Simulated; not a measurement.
# In3Sb: tests of the settings, part 2 of 2

Aim, for In3Sb: see how the mixing preconditioner moves the results, then test the SCF method.

DFT PBEsol, scalar-relativistic, plane waves, PAW. The steps go on from the part before.

### 7 Summary: the mixing preconditioner

All start from plain superposed atomic densities.

```
mixing preconditioner  converged  SCF cycles  energy above the lowest (meV/atom)  CPU time
                 none        yes           7                                0.00      23 s
               kerker        yes           7                                0.00      24 s
                 ldos        yes           7                                0.00      23 s
         local-kerker        yes           7                                0.00      24 s
```

The times were taken beside other jobs on the same host; read them as orders of magnitude.

Residual dr2 (eV) at cycles 1, 3, 5 and 9:

```
mixing preconditioner        1        3        5     9
                 none  3.8e-01  1.8e-02  4.3e-05  done
               kerker  3.8e-01  7.3e-03  1.5e-05  done
                 ldos  3.8e-01  1.1e-02  1.9e-05  done
         local-kerker  3.8e-01  5.2e-03  3.3e-06  done
```

### 8 SCF method: broyden

The input, input.yaml:

```yaml
crystal:
  lattice:
    - [4.836962, 0.0, 0.0]
    - [0.0, 4.836962, 0.0]
    - [0.0, 0.0, 4.836962]
  atoms:
    - { symbol: In, position: [0.5, 0.5, 0.0] }
    - { symbol: In, position: [0.5, 0.0, 0.5] }
    - { symbol: In, position: [0.0, 0.5, 0.5] }
    - { symbol: Sb, position: [0.0, 0.0, 0.0] }
basis:
  ecutwfc: 420
kpoints:
  mp_grid: { grid: [10, 10, 10] }
hamiltonian:
  xc: pbesol
scf:
  occupations: { method: gaussian, width: 0.1 }
  mixing: { algorithm: broyden }
  max_iter: 120
  lower_state_search: "off"
  initial_density: { chi_scale: 0, normalization: atom }
output:
  forces: true
  stress: true
  eigenvalues: true
```

On the command line:

```console
dft run input.yaml --threads 1 --pin off --max-ram 2560MiB --backend cpu --events-out ev --progress --plain --runs-dir out
```

Standard output (excerpt; [...] marks lines left out):

```text
Warning: RAYON_NUM_THREADS=1 ignored (pool sized by the plan → 1); use --threads N
[...]
Pseudopotentials: kind: paw
Pseudopotential: In, paw, valence charge 13, recommended cutoff 420 eV (normal), In.paw
Pseudopotential: Sb, paw, valence charge 15, recommended cutoff 420 eV (normal), Sb.paw
Functional definition: PBEsol
[...]
Crystal: 4 atoms, lattice volume = 113.167 Å³
Basis set: ecut = 420 eV, 2205 PW (Γ), exchange–correlation on 72×72×72 points (8 copies of the dense FFT grid, shifted against one another)
Bands: 33, of which v1, the nominal top of the filled ones, is band 27 counted from 1 (26 counted from 0)
Symmetry: 48 space group operations
Space group: Pm-3m (ITA 221), of the structure as read, at distance tolerance 4.8e-5 Å
k-points: 56 of 1000
[...]
SCF converged after 9 iterations
Stability not checked: this state was not tested for a lower state beside it, because the mixer in use, unlike msr1, does not test its closes by its own steps (another_mixer; see scf.mixing.algorithm and scf.lower_state_search)
Free energy (F): -22984.139626 eV
[...]
E sigma→0 (E₀):  -22984.133187 eV
Entropy (-TS):   -0.012877 eV (-3.219 meV/atom)
Fermi energy:    9.299133 eV
[...]
--- Forces (eV/Å), atoms counted from 1 ---
  atom   1  In     0.00000000     0.00000000     0.00000000
  atom   2  In    -0.00000000    -0.00000000     0.00000000
  atom   3  In     0.00000000     0.00000000     0.00000000
  atom   4  Sb    -0.00000000    -0.00000000    -0.00000000
[...]
--- Stress (GPa, compression-positive) ---
       -2.700033      -0.000000       0.000000
       -0.000000      -2.700033       0.000000
        0.000000      -0.000000      -2.700033
  P = ⅓ Tr σ = -2.7000 GPa (-27.000 kbar)
--- Band table (eV; the first three rows and the last of 56) ---
[...]
```

It took 24 s on 1 thread of Intel Xeon at 2.50GHz (Skylake/Cascade Lake), shared host; peak memory 0.47 GiB.

Result: -5746.0333 eV/atom at zero smearing, pressure -2.70 GPa and no gap on the mesh.

### 9 SCF method set to msr1

input.yaml: that of step 8 with these lines changed.

```diff
@@ -18,3 +18,3 @@
   occupations: { method: gaussian, width: 0.1 }
-  mixing: { algorithm: broyden }
+  mixing: { algorithm: msr1 }
   max_iter: 120
```

On the command line:

```console
dft run input.yaml --threads 1 --pin off --max-ram 2560MiB --backend cpu --events-out ev --progress --plain --runs-dir out
```

Standard output (excerpt; [...] marks lines left out):

```text
Warning: RAYON_NUM_THREADS=1 ignored (pool sized by the plan → 1); use --threads N
[...]
Pseudopotentials: kind: paw
Pseudopotential: In, paw, valence charge 13, recommended cutoff 420 eV (normal), In.paw
Pseudopotential: Sb, paw, valence charge 15, recommended cutoff 420 eV (normal), Sb.paw
Functional definition: PBEsol
[...]
Crystal: 4 atoms, lattice volume = 113.167 Å³
Basis set: ecut = 420 eV, 2205 PW (Γ), exchange–correlation on 72×72×72 points (8 copies of the dense FFT grid, shifted against one another)
Bands: 33, of which v1, the nominal top of the filled ones, is band 27 counted from 1 (26 counted from 0)
Symmetry: 48 space group operations
Space group: Pm-3m (ITA 221), of the structure as read, at distance tolerance 4.8e-5 Å
k-points: 56 of 1000
[...]
SCF iter   1: F=—  HF=-22984.282552 eV  |F-HF|=—  |Δ(HF+E_count)|=         —  Δρ=1.25e-2  dr2=3.81e-1  ethr=3.10e-3  ⟨swp⟩=7.2  Hψ=8265  notcnv=0  defer=2
[...]
SCF iter   7: F=-22984.139626 eV  HF=-22984.139626 eV  |F-HF|=3.25e-9  |Δ(HF+E_count)|=   4.31e-7  Δρ=8.26e-6  dr2=9.88e-8  ethr=1.85e-10  ⟨swp⟩=10.2  Hψ=8512  notcnv=0
[...]
SCF converged after 7 iterations
Free energy (F): -22984.139626 eV
[...]
E sigma→0 (E₀):  -22984.133187 eV
Entropy (-TS):   -0.012877 eV (-3.219 meV/atom)
Fermi energy:    9.299171 eV
[...]
--- Forces (eV/Å), atoms counted from 1 ---
  atom   1  In    -0.00000000     0.00000000     0.00000000
  atom   2  In    -0.00000000    -0.00000000     0.00000000
  atom   3  In     0.00000000     0.00000000     0.00000000
  atom   4  Sb     0.00000000    -0.00000000     0.00000000
[...]
--- Stress (GPa, compression-positive) ---
       -2.700138       0.000000       0.000000
        0.000000      -2.700138      -0.000000
        0.000000      -0.000000      -2.700138
  P = ⅓ Tr σ = -2.7001 GPa (-27.001 kbar)
--- Band table (eV; the first three rows and the last of 56) ---
[...]
```

Run time: 18 s. Hardware: 1 thread of Intel Xeon at 2.50GHz (Skylake/Cascade Lake), shared host; peak memory 0.47 GiB.

This run gives -5746.0333 eV/atom at zero smearing, pressure -2.70 GPa and no gap on the mesh.

### 10 SCF method set to direct-min

input.yaml: that of step 9 with these lines changed.

```diff
@@ -18,6 +18,3 @@
   occupations: { method: gaussian, width: 0.1 }
-  mixing: { algorithm: msr1 }
-  max_iter: 120
-  lower_state_search: "off"
-  initial_density: { chi_scale: 0, normalization: atom }
+  algorithm: direct_min
 output:
```

On the command line:

```console
dft run input.yaml --threads 1 --pin off --max-ram 2560MiB --backend cpu --events-out ev --progress --plain --runs-dir out
```

Standard output (excerpt; [...] marks lines left out):

```text
Warning: RAYON_NUM_THREADS=1 ignored (pool sized by the plan → 1); use --threads N
[...]
Pseudopotentials: kind: paw
Pseudopotential: In, paw, valence charge 13, recommended cutoff 420 eV (normal), In.paw
Pseudopotential: Sb, paw, valence charge 15, recommended cutoff 420 eV (normal), Sb.paw
Functional definition: PBEsol
[...]
Crystal: 4 atoms, lattice volume = 113.167 Å³
Basis set: ecut = 420 eV, 2205 PW (Γ), exchange–correlation on 72×72×72 points (8 copies of the dense FFT grid, shifted against one another)
Bands: 33, of which v1, the nominal top of the filled ones, is band 27 counted from 1 (26 counted from 0)
Symmetry: 48 space group operations
Space group: Pm-3m (ITA 221), of the structure as read, at distance tolerance 4.8e-5 Å
k-points: 56 of 1000
[...]
SCF iter   1: F=—  HF=-22984.143308 eV  |F-HF|=—  |Δ(HF+E_count)|=         —  Δρ=3.25e-3  dr2=1.19e-2  ethr=1.77e-3  ⟨swp⟩=6.9  Hψ=7810  notcnv=0
[...]
SCF converged after 5 iterations
Stability not checked: this state was not tested for a lower state beside it, because a direct minimisation reached the state, and no test of it is asked (direct_minimisation; see scf.lower_state_search)
Free energy (F): -22984.139626 eV
[...]
E sigma→0 (E₀):  -22984.133187 eV
Entropy (-TS):   -0.012877 eV (-3.219 meV/atom)
Fermi energy:    9.299140 eV
[...]
--- Forces (eV/Å), atoms counted from 1 ---
  atom   1  In    -0.00000000    -0.00000000     0.00000000
  atom   2  In    -0.00000000    -0.00000000    -0.00000000
  atom   3  In     0.00000000     0.00000000    -0.00000000
  atom   4  Sb     0.00000000    -0.00000000     0.00000000
[...]
--- Stress (GPa, compression-positive) ---
       -2.700147       0.000000       0.000000
        0.000000      -2.700147       0.000000
        0.000000       0.000000      -2.700147
  P = ⅓ Tr σ = -2.7001 GPa (-27.001 kbar)
--- Band table (eV; the first three rows and the last of 56) ---
[...]
```

Run time: 63 s. Hardware: 1 thread of Intel Xeon at 2.50GHz (Skylake/Cascade Lake), shared host; peak memory 0.74 GiB.

This run gives -5746.0333 eV/atom at zero smearing, pressure -2.70 GPa and no gap on the mesh.

### 11 SCF method set to davidson

input.yaml: that of step 10 with these lines changed.

```diff
@@ -18,3 +18,3 @@
   occupations: { method: gaussian, width: 0.1 }
-  algorithm: direct_min
+  eigensolver: { kind: davidson }
 output:
```

On the command line:

```console
dft run input.yaml --threads 1 --pin off --max-ram 2560MiB --backend cpu --events-out ev --progress --plain --runs-dir out
```

Standard output (excerpt; [...] marks lines left out):

```text
Warning: RAYON_NUM_THREADS=1 ignored (pool sized by the plan → 1); use --threads N
[...]
Pseudopotentials: kind: paw
Pseudopotential: In, paw, valence charge 13, recommended cutoff 420 eV (normal), In.paw
Pseudopotential: Sb, paw, valence charge 15, recommended cutoff 420 eV (normal), Sb.paw
Functional definition: PBEsol
[...]
Crystal: 4 atoms, lattice volume = 113.167 Å³
Basis set: ecut = 420 eV, 2205 PW (Γ), exchange–correlation on 72×72×72 points (8 copies of the dense FFT grid, shifted against one another)
Bands: 33, of which v1, the nominal top of the filled ones, is band 27 counted from 1 (26 counted from 0)
Symmetry: 48 space group operations
Space group: Pm-3m (ITA 221), of the structure as read, at distance tolerance 4.8e-5 Å
k-points: 56 of 1000
[...]
SCF iter   1: F=—  HF=-22984.143305 eV  |F-HF|=—  |Δ(HF+E_count)|=         —  Δρ=3.25e-3  dr2=1.19e-2  ethr=1.77e-3  ⟨swp⟩=6.9  Hψ=7810  notcnv=0
[...]
SCF iter   7: F=-22984.139626 eV  HF=-22984.139626 eV  |F-HF|=1.01e-8  |Δ(HF+E_count)|=   4.83e-8  Δρ=2.86e-6  dr2=1.46e-8  ethr=4.04e-10  ⟨swp⟩=3.9  Hψ=4150  notcnv=0
[...]
SCF converged after 7 iterations
Free energy (F): -22984.139626 eV
[...]
E sigma→0 (E₀):  -22984.133187 eV
Entropy (-TS):   -0.012877 eV (-3.219 meV/atom)
Fermi energy:    9.299139 eV
[...]
--- Forces (eV/Å), atoms counted from 1 ---
  atom   1  In     0.00000000    -0.00000000    -0.00000000
  atom   2  In    -0.00000000    -0.00000000     0.00000000
  atom   3  In     0.00000000     0.00000000    -0.00000000
  atom   4  Sb    -0.00000000     0.00000000    -0.00000000
[...]
--- Stress (GPa, compression-positive) ---
       -2.700134      -0.000000       0.000000
        0.000000      -2.700134       0.000000
        0.000000       0.000000      -2.700134
  P = ⅓ Tr σ = -2.7001 GPa (-27.001 kbar)
--- Band table (eV; the first three rows and the last of 56) ---
[...]
```

Wall time 31 s (1 thread of Intel Xeon at 2.50GHz (Skylake/Cascade Lake), shared host); peak memory 0.46 GiB.

This run gives -5746.0333 eV/atom at zero smearing, pressure -2.70 GPa and no gap on the mesh.

### 12 What the SCF method changes

Broyden and MSR1 are mixers and start from plain atomic densities here; direct minimisation and the Davidson eigensolver start from the program's default start, so the two pairs are not like for like.

```
SCF method  converged  SCF cycles  energy above the lowest (meV/atom)  CPU time
   broyden        yes           9                                0.00      24 s
      msr1        yes           7                                0.00      18 s
direct-min        yes           5                                0.00      63 s
  davidson        yes           7                                0.00      31 s
```

The times were taken beside other jobs on the same host; read them as orders of magnitude.

Residual dr2 (eV) at cycles 1, 3, 5 and 9:

```
SCF method        1        3        5        9
   broyden  3.8e-01  9.0e-03  2.7e-04  1.5e-08
      msr1  3.8e-01  7.3e-03  1.5e-05     done
direct-min  1.2e-02  7.3e-05  8.9e-09     done
  davidson  1.2e-02  2.4e-04  1.5e-06     done
```

### 13 Summary of results

What follows sums up all 2 parts.

```
                            quantity                                       value
fewest cycles, mixing preconditioner  7 with none, kerker, ldos and local-kerker
           fewest cycles, SCF method                           5 with direct-min
```

In words: The mixing preconditioner leaves the count of cycles at 7. All converged runs end on the same energy: here the setting changes the path, not the answer. For the SCF method, the fewest cycles, 5, come with direct-min; the most, 9, with broyden. Cycles differ in cost: the least time, 18 s, goes to msr1, and the two pairs had different starts. The runs treat Sb without spin-orbit coupling.
